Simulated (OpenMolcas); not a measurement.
# Pd³⁺ among point charges: CASSCF and CASPT2 levels and susceptibility

How does a field of 6 point charges split the states of Pd³⁺, and what χT follows?

Method: state-averaged CASSCF and CASPT2, spin-orbit coupling by RASSI with atomic mean-field integrals. Code: OpenMolcas 26.06.

## (1) Starting point

```
Species                           : Pd³⁺ (palladium, Z = 46, 43 electrons)
Basis                             : ANO-RCC-VDZP [6s5p3d1f], 43 functions
Scalar Hamiltonian                : DKH2, point nucleus
Inactive shells                   : 1s 2s 2p 3s 3p 3d 4s 4p
Active space                      : 7 electrons in 5 orbitals (4d)
Some configurations of this space : 4d⁷
Orbitals                          : optimised for each spin and parity, averaged over all roots
```

Outer shells as boxes (Hund's rule):

4d7
```
4d [↑↓][↑↓][↑ ][↑ ][↑ ]
```

The ion sits among 6 point charges of -0.85 e arranged as an octahedron (Oh), 1.79 Å from the ion.

The work runs as a chain of OpenMolcas steps in one folder; each step below is one input file. Labels, J, g values, rates, χT and fits are worked out afterwards by a script from the matrices that RASSI stores. The input lists half of the charges; inversion (Group=XYZ) makes the rest.

## (2) One- and two-electron integrals

File a.inp:

```
&GATEWAY
Coord
1

Pd 0.0 0.0 0.0
Basis=ANO-RCC-VDZP
Group=XYZ
NoMove
AngMom=0.0 0.0 0.0
AMFI
XField
3 Angstrom 0
1.790000 0.000000 0.000000 -0.850000
0.000000 1.790000 0.000000 -0.850000
0.000000 0.000000 1.790000 -0.850000
&SEWARD
```

The program printed:

```text
Basis set label: PD.ANO-RCC...6S5P3D1F.

      Electronic valence basis set:
      ------------------
      Associated Effective Charge  46.000000 au
      Associated Actual Charge     46.000000 au
      Nuclear Model: Point charge

      Shell  nPrim  nBasis  Cartesian Spherical Contaminant
         s      21       6        X
         p      18       5        X
         d      13       3                 X
         f       6       1                 X
                  Relativistic Douglas-Kroll-Hess integrals:
                    - DKH order of Hamiltonian: 2
                    - DKH order of Properties : 0
                  Atomic mean-field integrals
```

## (3) CASSCF: quartets of even parity, 10 roots

File a.inp:

```
&RASSCF
FileOrb=start.orb
Symmetry=1
Spin=4
nActEl=7 0 0
Inactive=9 9
Ras2=5 0
CIRoot=10 10 1
SDav=10
CIMx=300
Iter=120 100
PrWF=0.3
OrbListing=Nothing
MaxOrb=0
>>> COPY $Project.JobIph JOB001
```

start.orb holds the contracted functions of the basis, ordered by shell, or the orbitals of the step before.

The program printed:

```text
Wave function specifications:
      -----------------------------

      Number of closed shell electrons          36
      Number of electrons in active shells       7
      Max number of holes in RAS1 space          0
      Max nr of electrons in RAS3 space          0
      Number of inactive orbitals               18
      Number of active orbitals                  5
      Number of secondary orbitals              20
      Spin quantum number                      1.5
      State symmetry                             1
Orbital specifications:
      -----------------------

      Symmetry species                           1   2
                                                ag  au
      Frozen orbitals                            0   0
      Inactive orbitals                          9   9
      Active orbitals                            5   0
      RAS1 orbitals                              0   0
      RAS2 orbitals                              5   0
      RAS3 orbitals                              0   0
      Secondary orbitals                         7  13
      Deleted orbitals                           0   0
      Number of basis functions                 21  22
      Number of CSFs                            10
      Number of root(s) required                10
      Iter CI   SX   CI       RASSCF       Energy    max ROT     max BLB   max BLB  Level Ln srch  Step   QN
          iter iter root      energy       change     param      element    value   shift minimum  type update
 Nr of preliminary CI iterations:   1
      Total energies have been shifted. Add                -5000.00 au
        1   1    7    0   -43.92612790    0.00E+00   1.88E-01*  14  21 1  5.49E-01*  0.00   0.00    SX    NO
        2   1    6    0   -44.34455951   -4.18E-01*  3.47E-02    9  15 2  2.14E-01*  0.04   0.00    SX    NO
        3   1    6    0   -44.36563548   -2.11E-02*  2.23E-02   14  21 1  4.72E-02*  0.00   0.00    SX    NO
        4   1    6    0   -44.36880565   -3.17E-03*  1.11E-02    9  15 2  2.80E-02*  0.00   0.00    SX    NO
        5   1    6    0   -44.36958425   -7.79E-04*  3.74E-03    8  14 2 -1.35E-02*  0.00   0.66    QN   YES
        6   1    5    0   -44.36986896   -2.85E-04*  1.01E-04   12  19 1  2.83E-04*  0.00   1.02    QN   YES
        7   1    4    0   -44.36986909   -1.28E-07*  5.16E-06    9  12 2 -1.98E-05   0.00   1.01    QN   YES
        8   1    3    0   -44.36986909   -3.47E-10   6.23E-07    9  12 2 -2.80E-06   0.00   1.14    QN   YES
      Convergence after  8 iterations
        9   1    3    0   -44.36986909   -1.82E-11   6.23E-07    7  13 2 -4.42E-08   0.00   1.14    QN   YES
      Natural orbitals and occupation numbers for root  1
      sym 1:   1.971820   1.028180   1.028180   1.971820   1.000000
      Natural orbitals and occupation numbers for root  2
      sym 1:   1.000000   1.963194   1.963194   1.036806   1.036806
      Natural orbitals and occupation numbers for root  3
      sym 1:   1.950740   1.950740   1.049260   1.049260   1.000000
::    RASSCF root number  1 Total energy:  -5044.40678106
::    RASSCF root number  2 Total energy:  -5044.40678106
::    RASSCF root number  3 Total energy:  -5044.40678106
::    RASSCF root number  4 Total energy:  -5044.38501774
::    RASSCF root number  5 Total energy:  -5044.38501774
::    RASSCF root number  6 Total energy:  -5044.38501774
::    RASSCF root number  7 Total energy:  -5044.35920949
::    RASSCF root number  8 Total energy:  -5044.32136166
::    RASSCF root number  9 Total energy:  -5044.32136166
::    RASSCF root number 10 Total energy:  -5044.32136166
```

## (4) Reference wave functions, doublets of even parity, 40 roots

File a.inp:

```
&RASSCF
FileOrb=start.orb
Symmetry=1
Spin=2
nActEl=7 0 0
Inactive=9 9
Ras2=5 0
CIRoot=40 40 1
SDav=40
CIMx=300
Iter=120 100
PrWF=0.3
OrbListing=Nothing
MaxOrb=0
>>> COPY $Project.JobIph JOB002
```

The program printed:

```text
Wave function specifications:
      -----------------------------

      Number of closed shell electrons          36
      Number of electrons in active shells       7
      Max number of holes in RAS1 space          0
      Max nr of electrons in RAS3 space          0
      Number of inactive orbitals               18
      Number of active orbitals                  5
      Number of secondary orbitals              20
      Spin quantum number                      0.5
      State symmetry                             1
Orbital specifications:
      -----------------------

      Symmetry species                           1   2
                                                ag  au
      Frozen orbitals                            0   0
      Inactive orbitals                          9   9
      Active orbitals                            5   0
      RAS1 orbitals                              0   0
      RAS2 orbitals                              5   0
      RAS3 orbitals                              0   0
      Secondary orbitals                         7  13
      Deleted orbitals                           0   0
      Number of basis functions                 21  22
      Number of CSFs                            40
      Number of root(s) required                40
      Iter CI   SX   CI       RASSCF       Energy    max ROT     max BLB   max BLB  Level Ln srch  Step   QN
          iter iter root      energy       change     param      element    value   shift minimum  type update
 Nr of preliminary CI iterations:   1
      Total energies have been shifted. Add                -5000.00 au
        1   1    4    0   -44.26737050    0.00E+00  -5.14E-03   11  18 1 -9.85E-03*  0.00   0.00    SX    NO
        2   1    5    0   -44.26755431   -1.84E-04*  1.80E-03    9  13 2 -5.83E-03*  0.00   0.00    SX    NO
        3   1    5    0   -44.26758150   -2.72E-05*  1.05E-03    9  13 2  2.37E-03*  0.00   0.00    SX    NO
        4   1    5    0   -44.26758845   -6.95E-06*  5.27E-04    9  13 2 -1.31E-03*  0.00   0.00    SX    NO
        5   1    5    0   -44.26759032   -1.87E-06*  1.82E-04    9  13 2  6.73E-04*  0.00   0.66    QN   YES
        6   1    3    0   -44.26759102   -6.91E-07*  3.64E-07    9  10 2  1.32E-06   0.00   1.00    QN   YES
        7   1    2    0   -44.26759102   -5.46E-12   4.33E-08    9  10 2  2.83E-07   0.00   1.03    QN   YES
      Convergence after  7 iterations
        8   1    2    0   -44.26759102    9.09E-13   4.33E-08    9  13 2  5.60E-08   0.00   1.03    QN   YES
      Natural orbitals and occupation numbers for root  1
      sym 1:   0.206499   1.946909   1.905512   1.024794   1.916286
      Natural orbitals and occupation numbers for root  2
      sym 1:   0.206499   1.024794   1.940293   1.898896   1.929518
      Natural orbitals and occupation numbers for root  3
      sym 1:   1.133792   1.094409   1.906637   1.838547   1.026615
::    RASSCF root number  1 Total energy:  -5044.34474296
::    RASSCF root number  2 Total energy:  -5044.34474296
::    RASSCF root number  3 Total energy:  -5044.32825519
::    RASSCF root number  4 Total energy:  -5044.32825519
::    RASSCF root number  5 Total energy:  -5044.32825519
::    RASSCF root number  6 Total energy:  -5044.32699959
::    RASSCF root number  7 Total energy:  -5044.32699959
::    RASSCF root number  8 Total energy:  -5044.32699959
::    RASSCF root number  9 Total energy:  -5044.31384241
::    RASSCF root number 10 Total energy:  -5044.30647681
::    RASSCF root number 11 Total energy:  -5044.30647681
::    RASSCF root number 12 Total energy:  -5044.30647681
::    RASSCF root number 13 Total energy:  -5044.29686193
::    RASSCF root number 14 Total energy:  -5044.29686193
::    RASSCF root number 15 Total energy:  -5044.29686193
::    RASSCF root number 16 Total energy:  -5044.29593715
::    RASSCF root number 17 Total energy:  -5044.29593715
::    RASSCF root number 18 Total energy:  -5044.29593715
::    RASSCF root number 19 Total energy:  -5044.28829797
::    RASSCF root number 20 Total energy:  -5044.28829797
::    RASSCF root number 21 Total energy:  -5044.27683307
::    RASSCF root number 22 Total energy:  -5044.27683307
::    RASSCF root number 23 Total energy:  -5044.27683307
::    RASSCF root number 24 Total energy:  -5044.27595256
::    RASSCF root number 25 Total energy:  -5044.27595256
::    RASSCF root number 26 Total energy:  -5044.27595256
::    RASSCF root number 27 Total energy:  -5044.27572240
::    RASSCF root number 28 Total energy:  -5044.27572240
::    RASSCF root number 29 Total energy:  -5044.22942471
::    RASSCF root number 30 Total energy:  -5044.22942471
```

## (5) RASSI: spin-orbit coupling between the states

File a.inp:

```
&RASSI
NrOfJobIphs=2 10 40
1 2 3 4 5 6 7 8 9 10
1 2 3 4 5 6 7 8 9 10 11 12 13 14 15 16 17 18 19 20 21 22 23 24 25 26 27
28 29 30 31 32 33 34 35 36 37 38 39 40
IphNames
JOB001
JOB002
EJob
SpinOrbit
DIPRint=1.0
SOCoupling=1000.0
Subsets=2
Property=9
'ANGMOM' 1 'ANGMOM' 2 'ANGMOM' 3 'MLTPL  1' 1 'MLTPL  1' 2 'MLTPL  1' 3
'AMFI' 1 'AMFI' 2 'AMFI' 3
SOProperty=3
'ANGMOM' 1 'ANGMOM' 2 'ANGMOM' 3
```

The program printed:

```text
SPIN-FREE ENERGIES:
  (Shifted by EMIN (a.u.) =      -5044.4067810616)

 SF State       Relative EMIN(au)   Rel lowest level(eV)    D:o, cm**(-1)      L_eff

     1             0.0000000000        0.0000000000              0.0000         3.0
     2             0.0000000000        0.0000000000              0.0000         3.0
     3             0.0000000000        0.0000000000              0.0000         3.0
     4             0.0217633218        0.5922101550           4776.4970         3.0
     5             0.0217633218        0.5922101550           4776.4970         3.0
     6             0.0217633218        0.5922101550           4776.4970         3.0
     7             0.0475715714        1.2944884034          10440.7531         3.0
    11             0.0620381032        1.6881427877          13615.7898         4.0
    12             0.0620381032        1.6881427877          13615.7898         4.0
    13             0.0785258755        2.1367979276          17234.4376         4.3
    14             0.0785258755        2.1367979276          17234.4376         4.3
    15             0.0785258755        2.1367979276          17234.4376         4.3
    16             0.0797814742        2.1709645091          17510.0096         3.9
    17             0.0797814742        2.1709645091          17510.0096         3.9
    18             0.0797814742        2.1709645091          17510.0096         3.9
    10             0.0854193993        2.3243802664          18747.3912         1.0
     8             0.0854193993        2.3243802664          18747.3912         1.0
     9             0.0854193993        2.3243802664          18747.3912         1.0
    19             0.0929386534        2.5289895943          20397.6767         4.0
    20             0.1003042501        2.7294176905          22014.2383         2.8
    21             0.1003042501        2.7294176905          22014.2383         2.8
    22             0.1003042501        2.7294176905          22014.2383         2.8
    23             0.1099191356        2.9910520553          24124.4618         4.5
    24             0.1099191356        2.9910520553          24124.4618         4.5
    25             0.1099191356        2.9910520553          24124.4618         4.5
    26             0.1108439076        3.0162163820          24327.4258         4.7
    27             0.1108439076        3.0162163820          24327.4258         4.7
    28             0.1108439076        3.0162163820          24327.4258         4.7
    29             0.1184830943        3.2240892424          26004.0334         4.3
    30             0.1184830943        3.2240892424          26004.0334         4.3
    31             0.1299479955        3.5360650975          28520.2884         3.0
    32             0.1299479955        3.5360650975          28520.2884         3.0
    33             0.1299479955        3.5360650975          28520.2884         3.0
    34             0.1308285027        3.5600249199          28713.5374         4.2
    35             0.1308285027        3.5600249199          28713.5374         4.2
    36             0.1308285027        3.5600249199          28713.5374         4.2
    37             0.1310586651        3.5662879582          28764.0522         3.1
    38             0.1310586651        3.5662879582          28764.0522         3.1
    39             0.1773563523        4.8261122056          38925.2200         3.0
    40             0.1773563523        4.8261122056          38925.2200         3.0
Eigenvalues of complex Hamiltonian:
   -----------------------------------
  (Shifted by EMIN (a.u.) =      -5044.4067810616)

 SO State       Relative EMIN(au)   Rel lowest level(eV)    D:o, cm**(-1)     J-value

     1            -0.0118752060        0.0000000000              0.0000         3.5
     2            -0.0118752060        0.0000000000              0.0000         3.5
     3            -0.0081352987        0.1017680627            820.8148         3.2
     4            -0.0081352987        0.1017680627            820.8148         3.4
     5            -0.0081352987        0.1017680627            820.8148         3.5
     6            -0.0081352987        0.1017680627            820.8148         3.5
     7            -0.0014812584        0.2828337225           2281.2078         3.2
     8            -0.0014812584        0.2828337225           2281.2078         2.9
     9            -0.0014812584        0.2828337225           2281.2078         2.9
    10            -0.0014812584        0.2828337225           2281.2078         3.2
    11             0.0040986376        0.4346704288           3505.8534         2.4
    12             0.0040986376        0.4346704288           3505.8534         2.4
    13             0.0191051708        0.8430190002           6799.4068         3.0
    14             0.0191051708        0.8430190002           6799.4068         2.7
    15             0.0191051708        0.8430190002           6799.4068         3.0
    16             0.0191051708        0.8430190002           6799.4068         2.7
    17             0.0196939238        0.8590397840           6928.6231         2.8
    18             0.0196939238        0.8590397840           6928.6231         2.8
    19             0.0234207804        0.9604527203           7746.5736         2.2
    20             0.0234207804        0.9604527203           7746.5736         2.2
    21             0.0234207804        0.9604527203           7746.5736         2.0
    22             0.0234207804        0.9604527203           7746.5736         2.0
    23             0.0247105334        0.9955486858           8029.6417         2.4
    24             0.0247105334        0.9955486858           8029.6417         2.4
    25             0.0492707343        1.6638657992          13419.9827         2.3
    26             0.0492707343        1.6638657992          13419.9827         2.1
    27             0.0492707343        1.6638657992          13419.9827         2.1
    28             0.0492707343        1.6638657992          13419.9827         2.3
    29             0.0593325381        1.9376614282          15628.2934         3.3
    30             0.0593325381        1.9376614282          15628.2934         3.3
    31             0.0593325381        1.9376614282          15628.2934         3.5
    32             0.0593325381        1.9376614282          15628.2934         3.5
    33             0.0723257310        2.2912242181          18479.9696         3.7
    34             0.0723257310        2.2912242181          18479.9696         3.7
    35             0.0723257310        2.2912242181          18479.9696         3.5
    36             0.0723257310        2.2912242181          18479.9696         3.5
    37             0.0765410018        2.4059275820          19405.1146         1.8
    38             0.0765410018        2.4059275820          19405.1146         1.8
    39             0.0765410018        2.4059275820          19405.1146         1.9
    40             0.0765410018        2.4059275820          19405.1146         1.8
    41             0.0789032643        2.4702080188          19923.5713         2.1
Weights of the five most important spin-orbit-free states for each spin-orbit state.

 SO State  Total energy (au)           Spin-free states, spin, and weights
 -------------------------------------------------------------------------------------------------------
    1        -0.011875       2 1.5  0.3201    1 1.5  0.3201    3 1.5  0.3201   19 0.5  0.0100    5 1.5  0.0079
    2        -0.011875       1 1.5  0.3201    2 1.5  0.3201    3 1.5  0.3201   19 0.5  0.0100    4 1.5  0.0079
    3        -0.008135       3 1.5  0.5063    2 1.5  0.2056    1 1.5  0.1620    5 1.5  0.0366    6 1.5  0.0351
    4        -0.008135       3 1.5  0.4837    2 1.5  0.2848    1 1.5  0.1054    5 1.5  0.0387    4 1.5  0.0368
    5        -0.008135       1 1.5  0.4393    2 1.5  0.3590    3 1.5  0.0755    4 1.5  0.0358    6 1.5  0.0356
    6        -0.008135       1 1.5  0.4584    2 1.5  0.3157    3 1.5  0.0997    6 1.5  0.0400    4 1.5  0.0342
    7        -0.001481       3 1.5  0.3029    1 1.5  0.2565    2 1.5  0.2255    5 1.5  0.0863    4 1.5  0.0536
    8        -0.001481       2 1.5  0.2958    1 1.5  0.2634    3 1.5  0.2258    4 1.5  0.0761    6 1.5  0.0743
    9        -0.001481       2 1.5  0.3002    1 1.5  0.2713    3 1.5  0.2135    6 1.5  0.0697    4 1.5  0.0643
   10        -0.001481       3 1.5  0.3045    1 1.5  0.2554    2 1.5  0.2251    5 1.5  0.0777    6 1.5  0.0562
   11         0.004099       1 1.5  0.3177    2 1.5  0.3177    3 1.5  0.3177    6 1.5  0.0137    5 1.5  0.0137
   12         0.004099       1 1.5  0.3177    2 1.5  0.3177    3 1.5  0.3177    6 1.5  0.0137    5 1.5  0.0137
```

These steps: 20 s of run time, 1 thread, shared host.

States without spin-orbit coupling:

```tsv
state	degeneracy	E (cm-1)	free-ion L (%)
4T1	3	0	F (98)
4T2	3	4776	F (100)
4A2	1	10441	F (100)
2E	2	13616	G (59)
2T1	3	17234	G (71)
2T2	3	17510	G (86)
4T1	3	18747	P (98)
2A1	1	20398	G (100)
2T1	3	22014	P (68)
2T2	3	24124	H (71)
2T1	3	24327	H (79)
2E	2	26004	H (67)
2T2	3	28520	D (73)
2T1	3	28714	H (62)
2E	2	28764	D (58)
2T2	3	38925	F (97)
2T1	3	39483	F (94)
2A2	1	40130	F (100)
2E	2	60238	D (100)
2T2	3	60539	D (97)
```

With spin-orbit coupling:

```
E (cm-1)  Degeneracy  Label  2S+1               g
     0.0           2     Γ6     4  4.83 4.83 4.83
   820.8           4     Γ8     4                
    2281           4     Γ8     4                
    3506           2     Γ7     4  0.02 0.02 0.02
    6799           4     Γ8     4                
    6929           2     Γ6     4  2.85 2.85 2.85
    7747           4     Γ8     4                
    8030           2     Γ7     4  1.93 1.93 1.93
   13420           4     Γ8     4                
   15628           4     Γ8     2                
   18480           4     Γ8     2                
   19405           4     Γ8     2                
   19924           2     Γ7     4  2.20 2.20 2.20
   20273           4     Γ8     4                
   20276           2     Γ6     2  0.32 0.32 0.32
   20921           4     Γ8     2                
   21412           2     Γ7     2  1.07 1.07 1.07
   21822           2     Γ6     4  2.12 2.12 2.12
   22501           2     Γ6     2  1.08 1.08 1.08
   24991           4     Γ8     2                
   26207           2     Γ7     2  2.57 2.57 2.57
   26487           4     Γ8     2                
   26604           2     Γ6     2  2.89 2.89 2.89
   27009           2     Γ6     2  1.74 1.74 1.74
```

Principal g values are given for doublets only; a zero marks a field direction without first-order Zeeman splitting.

Powder χT (cm³ K/mol): 2.20 at 2 K, 2.21 at 5 K, 2.24 at 10 K, 2.29 at 20 K, 2.44 at 50 K, 2.68 at 100 K, 2.93 at 150 K, 3.17 at 200 K, 3.39 at 250 K, 3.59 at 300 K.

A ligand-field fit to the states below 45000 cm-1 gives 10Dq = 5364 cm-1, B = 986 cm-1 and C = 3956 cm-1 (C/B = 4.01), with a deviation of 115 cm-1.

(Continued in part 2 of 2.)

Timing: of two timed runs behind this, the shorter took 7.7 s of wall time and the longer 20 s, on one thread (processor not recorded).
